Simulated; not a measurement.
**Ge₂PH (singlet): correlated methods under varied settings**

What do other methods and options give for Ge₂PH (singlet) at this geometry, and how long do they take?

Program: an electronic-structure code, Gaussian basis. Level of theory: the settings change from run to run. These are calculated values, not measurements.

19 further runs of the same task are left out: 9 that didn't finish, 10 set aside as unsound or not needed.

**1. What is computed**

The geometry is a PBE0/def2-TZVP stationary point (not a proven minimum). No spin-orbit coupling is included. The filled d shell of Ge may be among the frozen orbitals whatever the setting's name suggests; the logs give the count.

4 atoms, charge 0, spin multiplicity 1.

Atoms are counted from 1 here; the program's logs count them from 0.

Bond lengths: Ge1–P2 2.301 Å, Ge1–Ge3 2.387 Å, P2–Ge3 2.211 Å, Ge3–H4 1.541 Å. Angles: P2–Ge1–Ge3 56.2°, Ge1–P2–Ge3 63.8°, Ge1–Ge3–P2 59.9°, Ge1–Ge3–H4 175.7°, P2–Ge3–H4 115.8°.

**2. HF/6-31G**

The input, in.yaml:

```yaml
crystal:
  periodic: [false, false, false]
  atoms:
    - {symbol: Ge, position_ang: [0.000000, -0.305203, 1.231854]}
    - {symbol: P, position_ang: [0.000000, 1.576501, -0.092803]}
    - {symbol: Ge, position_ang: [0.000000, -0.363064, -1.154908]}
    - {symbol: H, position_ang: [0.000000, -0.284974, -2.693505]}
basis:
  gaussian: {orbitals: 6-31G}
magnetization: {spin_polarized: false}
hamiltonian: {xc: hf}
output: {orbitals: {seedname: orbitals}}
```

The run is started by

```
$ dft run in.yaml --threads 1 --pin off --events-out ev --progress --plain --max-ram 2393MiB
```

Standard output:

```text
Functional definition: HF
  name "HF"
  cite "Fock, Z. Phys. 61, 126 (1930) doi:10.1007/BF01340294"
  parent pbe
  exchange = exact_x
  correlation = 0
672 factors; integrals over basis functions are off by at most 4.2e-4 eV
mean field evaluation 1: about -122212.7708 eV, gradient 1.5e1 eV
mean field evaluation 2: about -122212.8374 eV, gradient 1.5e1 eV
mean field evaluation 4: about -122213.9094 eV, gradient 1.6e0 eV
mean field evaluation 8: about -122213.9320 eV, gradient 1.9e-1 eV
mean field evaluation 16: about -122196.2868 eV, gradient 1.7e1 eV
mean field -122213.93253466 eV, -4491.2791810700 hartree, gradient 2.9e-5 eV, S^2 0.000000; 0 other end points of the search recorded, 0 dependent functions left out
reference -122213.93253466 eV, -4491.2791810700 hartree; 40, 40 occupied and 33, 33 virtual orbitals, 672 factors
Total energy: -122213.93253466 eV, -4491.2791810700 hartree
```

Run time: 2.4 s. Hardware: 1 thread of Arm Neoverse N1, shared host.

**3. BCCD(T) on RHF/cc-pVDZ**

Changes to in.yaml since step 2:

```diff
@@ -8,5 +8,5 @@
 basis:
-  gaussian: {orbitals: 6-31G}
+  gaussian: {orbitals: cc-pVDZ}
 magnetization: {spin_polarized: false}
-hamiltonian: {xc: hf}
-output: {orbitals: {seedname: orbitals}}
+correlation: {method: bccd_t, electrons: outside_noble_gas}
+scf: {lower_state_search: off}
```

Launched as before.

Standard output, shortened:

```text
Functional definition: HF
  name "HF"
  cite "Fock, Z. Phys. 61, 126 (1930) doi:10.1007/BF01340294"
  parent pbe
[...]
892 factors; integrals over basis functions are off by at most 1.1e-3 eV
[...]
mean field -122232.62819663 eV, -4491.9662339749 hartree, gradient 2.7e-6 eV, S^2 0.000000; 0 other end points of the search recorded, 0 dependent functions left out
33 core orbitals not correlated: weight in the atoms' cores, before any rotation towards them, 0.999 or more for the frozen orbitals, at most 0.001 for the correlated occupied ones
reference -122232.62819663 eV, -4491.9662339749 hartree; 7, 7 occupied and 37, 37 virtual orbitals, 892 factors
second order -7.51873168 eV of doubles, -0.00000000 eV of singles
cycle   1  -7.92121810 eV  change   -4.0e-1 eV  update   9.8e-2
[...]
cycle  11  -8.27366932 eV  change   -6.4e-6 eV  update   1.1e-5
perturbative correction -0.49754651 eV, -0.0182844971 hartree
Total energy: -122241.39941246 eV, -4492.2885702114 hartree
Checks for a lower state left out: stability, starts, cluster_reference, orbital_swaps, neighbouring_geometries, increment
```

Run time: 3.7 s. Hardware: 1 thread of Arm Neoverse N1, shared host.

From the report: correlation -8.7712 eV; largest double amplitude 0.11.

**4. MP2 on UHF/STO-3G**

Changes to in.yaml since step 3:

```diff
@@ -8,5 +8,4 @@
 basis:
-  gaussian: {orbitals: cc-pVDZ}
-magnetization: {spin_polarized: false}
-correlation: {method: bccd_t, electrons: outside_noble_gas}
-scf: {lower_state_search: off}
+  gaussian: {orbitals: STO-3G}
+magnetization: {spin_polarized: true, initial_magnetization: 0}
+correlation: {method: mp2, electrons: valence}
```

The command is unchanged.

Standard output, shortened:

```text
Functional definition: HF
  name "HF"
  cite "Fock, Z. Phys. 61, 126 (1930) doi:10.1007/BF01340294"
  parent pbe
[...]
462 factors; integrals over basis functions are off by at most 1.7e-5 eV
[...]
mean field -120843.83402885 eV, -4440.9289896674 hartree, gradient 1.2e-6 eV, S^2 0.399810; 5 other end points of the search recorded, 0 dependent functions left out
23 core orbitals not correlated: weight in the atoms' cores, before any rotation towards them, 1.000 or more for the frozen orbitals, at most 0.000 for the correlated occupied ones
reference -120843.83402885 eV, -4440.9289896674 hartree; 17, 17 occupied and 6, 6 virtual orbitals, 462 factors
second order -3.07477640 eV of doubles, -0.00000000 eV of singles
Total energy: -120846.90880524 eV, -4441.0419856158 hartree
```

It took 3.6 s on 1 thread of Arm Neoverse N1, shared host.

From the report: ⟨S²⟩ of the determinant 0.400 (pure singlet: 0.00).

**5. MP2 on UHF/cc-pVDZ**

Changes to in.yaml since step 4:

```diff
@@ -8,4 +8,4 @@
 basis:
-  gaussian: {orbitals: STO-3G}
+  gaussian: {orbitals: cc-pVDZ}
 magnetization: {spin_polarized: true, initial_magnetization: 0}
-correlation: {method: mp2, electrons: valence}
+correlation: {method: mp2, electrons: outside_noble_gas}
```

Same command.

Standard output, shortened:

```text
Functional definition: HF
  name "HF"
  cite "Fock, Z. Phys. 61, 126 (1930) doi:10.1007/BF01340294"
  parent pbe
[...]
892 factors; integrals over basis functions are off by at most 1.1e-3 eV
[...]
mean field -122232.62819663 eV, -4491.9662339749 hartree, gradient 2.3e-6 eV, S^2 0.000000; 6 other end points of the search recorded, 0 dependent functions left out
33 core orbitals not correlated: weight in the atoms' cores, before any rotation towards them, 0.999 or more for the frozen orbitals, at most 0.001 for the correlated occupied ones
reference -122232.62819663 eV, -4491.9662339749 hartree; 7, 7 occupied and 37, 37 virtual orbitals, 892 factors
second order -7.51873174 eV of doubles, -0.00000000 eV of singles
Total energy: -122240.14692837 eV, -4492.2425422701 hartree
```

It took 14 s on 1 thread of Arm Neoverse N1, shared host.

From the report: ⟨S²⟩ of the determinant 0.000 (pure singlet: 0.00).

**6. MP2 on RHF/STO-3G**

Changes to in.yaml since step 5:

```diff
@@ -8,4 +8,5 @@
 basis:
-  gaussian: {orbitals: cc-pVDZ}
-magnetization: {spin_polarized: true, initial_magnetization: 0}
+  gaussian: {orbitals: STO-3G}
+magnetization: {spin_polarized: false}
 correlation: {method: mp2, electrons: outside_noble_gas}
+accuracy: high
```

Launched as before.

Standard output:

```text
Functional definition: HF
  name "HF"
  cite "Fock, Z. Phys. 61, 126 (1930) doi:10.1007/BF01340294"
  parent pbe
  exchange = exact_x
  correlation = 0
700 factors; integrals over basis functions are off by at most 3.7e-9 eV
mean field evaluation 1: about -120842.9840 eV, gradient 1.1e1 eV
mean field evaluation 2: about -120843.0213 eV, gradient 1.1e1 eV
mean field evaluation 4: about -120843.7043 eV, gradient 1.4e0 eV
mean field evaluation 8: about -120843.7231 eV, gradient 7.3e-3 eV
mean field evaluation 16: about -120843.6068 eV, gradient 3.0e0 eV
mean field -120843.72314486 eV, -4440.9249147562 hartree, gradient 2.4e-8 eV, S^2 0.000000; 1 other end points of the search recorded, 0 dependent functions left out; unrestricted orbitals would lower it
33 core orbitals not correlated, not the lowest: weight in the atoms' cores, before any rotation towards them, 0.862 or more for the frozen orbitals, at most 0.136 for the correlated occupied ones
reference -120843.72314486 eV, -4440.9249147562 hartree; 7, 7 occupied and 6, 6 virtual orbitals, 700 factors
second order -3.64268007 eV of doubles, -0.00000000 eV of singles
Total energy: -120847.36582494 eV, -4441.0587807799 hartree
```

It took 1.8 s on 1 thread of Arm Neoverse N1, shared host.

**7. MRCISD+Q(relaxed)(6,6)/STO-3G**

Changes to in.yaml since step 6:

```diff
@@ -8,5 +8,3 @@
 basis:
-  gaussian: {orbitals: STO-3G}
-magnetization: {spin_polarized: false}
-correlation: {method: mp2, electrons: outside_noble_gas}
-accuracy: high
+  gaussian: {orbitals: STO-3G, fitting: {mean_field: def2-universal-jkfit}}
+correlation: {method: fic_mrcisd_q_relaxed, electrons: outside_noble_gas, active_space: {window: {electrons: 6, orbitals: 6}}}
```

The command is unchanged.

Standard output, shortened:

```text
Functional definition: HF
  name "HF"
  cite "Fock, Z. Phys. 61, 126 (1930) doi:10.1007/BF01340294"
  parent pbe
[...]
678 factors; integrals over basis functions are off by at most 1.6e-2 eV
[...]
mean field -120843.75582635 eV, -4440.9261157788 hartree, gradient 2.5e-6 eV, S^2 0.000000; 1 other end points of the search recorded, 0 dependent functions left out; unrestricted orbitals would lower it
reference -120843.75582635 eV, -4440.9261157788 hartree; 40, 40 occupied and 6, 6 virtual orbitals, 678 factors
state -120845.86824389 eV, -4441.0037456914 hartree
contracted CI cycle   1: correlation -0.00000000 eV, -0.0000000000 hartree, residual 7.59e0 eV
contracted CI cycle   2: correlation -1.88375292 eV, -0.0692266431 hartree, residual 2.16e0 eV
contracted CI cycle   3: correlation -2.04704437 eV, -0.0752274929 hartree, residual 7.66e-1 eV
contracted CI cycle   4: correlation -2.06462344 eV, -0.0758735119 hartree, residual 4.16e-1 eV
[...]
contracted CI cycle   5: correlation -2.33400399 eV, -0.0857730647 hartree, residual 1.57e-1 eV
contracted CI cycle   6: correlation -2.33481785 eV, -0.0858029735 hartree, residual 6.51e-2 eV
contracted CI cycle   7: correlation -2.33498376 eV, -0.0858090703 hartree, residual 2.93e-2 eV
contracted CI cycle   8: correlation -2.33501297 eV, -0.0858101439 hartree, residual 1.39e-2 eV
contracted CI cycle   9: correlation -2.33501995 eV, -0.0858104004 hartree, residual 7.40e-3 eV
contracted CI cycle  10: correlation -2.33502182 eV, -0.0858104693 hartree, residual 3.54e-3 eV
contracted CI cycle  11: correlation -2.33502225 eV, -0.0858104850 hartree, residual 1.52e-3 eV
state -120845.59531472 eV, -4440.9937157295 hartree; corrected -120848.12414869 eV, -4441.0866486637 hartree
state -120845.67671309 eV, -4440.9967070644 hartree; corrected -120848.13514729 eV, -4441.0870528550 hartree
WARN: the results are in doubt because another end's mean lies 0.192 eV lower, and its corrected mean 0.017 eV higher
Total energy: -120848.13514729 eV, -4441.0870528550 hartree
In doubt: another end's mean lies 0.192 eV lower, and its corrected mean 0.017 eV higher
```

Wall time 22 s (1 thread of Arm Neoverse N1, shared host).

From the report: 200 determinants; active occupations 1.97, 1.95, 1.87, 0.11, 0.05, 0.05. The program marks this result as in doubt; its last lines say why.

**8. HF/cc-pVDZ**

The input, in.yaml:

```yaml
crystal:
  periodic: [false, false, false]
  atoms:
    - {symbol: Ge, position_ang: [0.000000, -0.305203, 1.231854]}
    - {symbol: P, position_ang: [0.000000, 1.576501, -0.092803]}
    - {symbol: Ge, position_ang: [0.000000, -0.363064, -1.154908]}
    - {symbol: H, position_ang: [0.000000, -0.284974, -2.693505]}
basis:
  gaussian: {orbitals: cc-pVDZ}
magnetization: {spin_polarized: true, initial_magnetization: 0}
hamiltonian: {xc: hf}
output: {forces: true, orbitals: {seedname: orbitals}}
```

Same command.

Standard output, shortened:

```text
Functional definition: HF
  name "HF"
  cite "Fock, Z. Phys. 61, 126 (1930) doi:10.1007/BF01340294"
  parent pbe
[...]
892 factors; integrals over basis functions are off by at most 1.1e-3 eV
[...]
mean field -122232.62819663 eV, -4491.9662339749 hartree, gradient 3.9e-6 eV, S^2 0.000000; 1 other end points of the search recorded, 0 dependent functions left out
[...]
reference -122232.62819663 eV, -4491.9662339749 hartree; 40, 40 occupied and 37, 37 virtual orbitals, 892 factors
Total energy: -122232.62819663 eV, -4491.9662339749 hartree
Atom 0 at     0.000000    -0.305203     1.231854 Å, force    -0.000000     0.119913     0.306051 eV/Å
Atom 1 at     0.000000     1.576501    -0.092803 Å, force     0.000000    -0.203033     0.118919 eV/Å
Atom 2 at     0.000000    -0.363064    -1.154908 Å, force    -0.000000     0.206109    -0.571387 eV/Å
Atom 3 at     0.000000    -0.284974    -2.693505 Å, force     0.000000    -0.122989     0.146417 eV/Å
Dipole moment:    -0.000000    -0.272048    -0.091583 e Å
```

Run time: 15 s. Hardware: 1 thread of Arm Neoverse N1, shared host.

From the report: ⟨S²⟩ of the determinant 0.000 (pure singlet: 0.00).

**9. BCCD/6-31G**

Changes to in.yaml since step 8:

```diff
@@ -8,5 +8,7 @@
 basis:
-  gaussian: {orbitals: cc-pVDZ}
+  gaussian: {orbitals: 6-31G}
 magnetization: {spin_polarized: true, initial_magnetization: 0}
-hamiltonian: {xc: hf}
-output: {forces: true, orbitals: {seedname: orbitals}}
+hamiltonian: {xc: {name: PBE0}, pseudopotentials: {relativity: none}}
+correlation: {method: bccd, electrons: outside_noble_gas}
+scf: {lower_state_search: off}
+output: {forces: true}
```

Same command.

Standard output, shortened:

```text
Functional definition: PBE0
  name "PBE0"
  cite "Adamo & Barone, J. Chem. Phys. 110, 6158 (1999) doi:10.1063/1.478522"
  cite "Perdew, Burke & Ernzerhof, Phys. Rev. Lett. 77, 3865 (1996) doi:10.1103/PhysRevLett.77.3865"
  parent pbe
[...]
672 factors; integrals over basis functions are off by at most 4.2e-4 eV
[...]
mean field -122302.66739423 eV, -4494.5401270125 hartree, gradient 7.8e-6 eV, S^2 0.000000; 0 other end points of the search recorded, 0 dependent functions left out
33 core orbitals not correlated: weight in the atoms' cores, before any rotation towards them, 0.997 or more for the frozen orbitals, at most 0.002 for the correlated occupied ones
reference -122213.48261172 eV, -4491.2626467071 hartree; 7, 7 occupied and 33, 33 virtual orbitals, 672 factors
second order -4.68899571 eV of doubles, -0.25274875 eV of singles
cycle   1  -4.93425807 eV  change   -1.1e-2 eV  update   9.9e-2
[...]
cycle  14  -5.20404169 eV  change   -2.8e-7 eV  update   4.3e-7
[...]
Total energy: -122218.68665341 eV, -4491.4538917116 hartree
Atom 0 at     0.000000    -0.305203     1.231854 Å, force     0.000000    -1.326460     1.924659 eV/Å
Atom 1 at     0.000000     1.576501    -0.092803 Å, force    -0.000000     2.721116    -0.121557 eV/Å
Atom 2 at     0.000000    -0.363064    -1.154908 Å, force     0.000000    -1.311941    -1.493652 eV/Å
Atom 3 at     0.000000    -0.284974    -2.693505 Å, force    -0.000000    -0.082715    -0.309450 eV/Å
Dipole moment:    -0.000000    -0.314071    -0.064953 e Å
Checks for a lower state left out: starts, cluster_reference, orbital_swaps, neighbouring_geometries, increment
```

Run time: 26 s. Hardware: 1 thread of Arm Neoverse N1, shared host; peak memory 0.27 GiB.

From the report: ⟨S²⟩ of the determinant 0.000 (pure singlet: 0.00); correlation -5.2040 eV; largest double amplitude 0.12.

**10. CASSCF(10,7)/6-31G**

The input, in.yaml:

```yaml
crystal:
  periodic: [false, false, false]
  atoms:
    - {symbol: Ge, position_ang: [0.000000, -0.305203, 1.231854]}
    - {symbol: P, position_ang: [0.000000, 1.576501, -0.092803]}
    - {symbol: Ge, position_ang: [0.000000, -0.363064, -1.154908]}
    - {symbol: H, position_ang: [0.000000, -0.284974, -2.693505]}
basis:
  gaussian: {orbitals: 6-31G, fitting: {mean_field: def2-universal-jkfit}}
hamiltonian: {pseudopotentials: {relativity: none}}
correlation: {active_space: {window: {electrons: 10, orbitals: 7}}}
```

The command is unchanged.

Standard output:

```text
Functional definition: HF
  name "HF"
  cite "Fock, Z. Phys. 61, 126 (1930) doi:10.1007/BF01340294"
  parent pbe
  exchange = exact_x
  correlation = 0
678 factors; integrals over basis functions are off by at most 7.3e-2 eV
mean field evaluation 1: about -122212.8390 eV, gradient 1.5e1 eV
mean field evaluation 2: about -122213.3930 eV, gradient 1.2e1 eV
mean field evaluation 4: about -122213.9238 eV, gradient 5.0e-1 eV
mean field evaluation 8: about -122193.5408 eV, gradient 2.6e1 eV
mean field evaluation 16: about -122207.7535 eV, gradient 1.2e-6 eV
mean field -122213.92765072 eV, -4491.2790015885 hartree, gradient 2.5e-6 eV, S^2 0.000000; 3 other end points of the search recorded, 0 dependent functions left out
reference -122213.92765072 eV, -4491.2790015885 hartree; 40, 40 occupied and 33, 33 virtual orbitals, 678 factors
state -122215.13303955 eV, -4491.3232988111 hartree
Total energy: -122215.13303955 eV, -4491.3232988111 hartree
```

Run time: 40 s. Hardware: 1 thread of Arm Neoverse N1, shared host.

From the report: 441 determinants; active occupations 2.00, 2.00, 1.99, 1.96, 1.93, 0.08, 0.05.

**11. The runs in one table**

Where basis and cores are those of an earlier RCCSDT(Q)/cc-pVDZ run (-122241.4712 eV), and the state is the same kind, the miss against it is given. † marks a result that the program doubts.

| level | correlated | functions | energy (eV) | from RCCSDT(Q) (meV) | time |
| --- | --- | --- | --- | --- | --- |
| HF/6-31G |  | 73 | -122213.9325 |  | 2.4 s |
| BCCD(T) on RHF/cc-pVDZ | outside noble gas | 77 | -122241.3994 | 71.8 | 3.7 s |
| MP2 on UHF/STO-3G | valence | 46 | -120846.9088 |  | 3.6 s |
| MP2 on UHF/cc-pVDZ | outside noble gas | 77 | -122240.1469 | 1324.3 | 14 s |
| MP2 on RHF/STO-3G | outside noble gas | 46 | -120847.3658 |  | 1.8 s |
| MRCISD+Q(relaxed)(6,6)/STO-3G † | outside noble gas | 46 | -120848.1351 |  | 22 s |
| HF/cc-pVDZ |  | 77 | -122232.6282 | 8843.0 | 15 s |
| BCCD/6-31G (on PBE0 orbitals) | outside noble gas | 73 | -122218.6867 |  | 26 s |
| CASSCF(10,7)/6-31G |  | 73 | -122215.1330 |  | 40 s |

**12. Results**

```
quantity                     value
    runs                         9
quickest  MP2 on RHF/STO-3G, 1.8 s
 slowest  CASSCF(10,7)/6-31G, 40 s
```

**Reading.** Total energies in different bases, with other cores or another treatment of relativity can't be set against each other. CASSCF(10,7)/6-31G took 23 times as long as MP2 on RHF/STO-3G; the jobs differ in more than the method. Among the correlated runs with a miss given, it spans +72 to +1324 meV. Hartree-Fock, CASSCF and CASCI lack dynamic correlation by design.
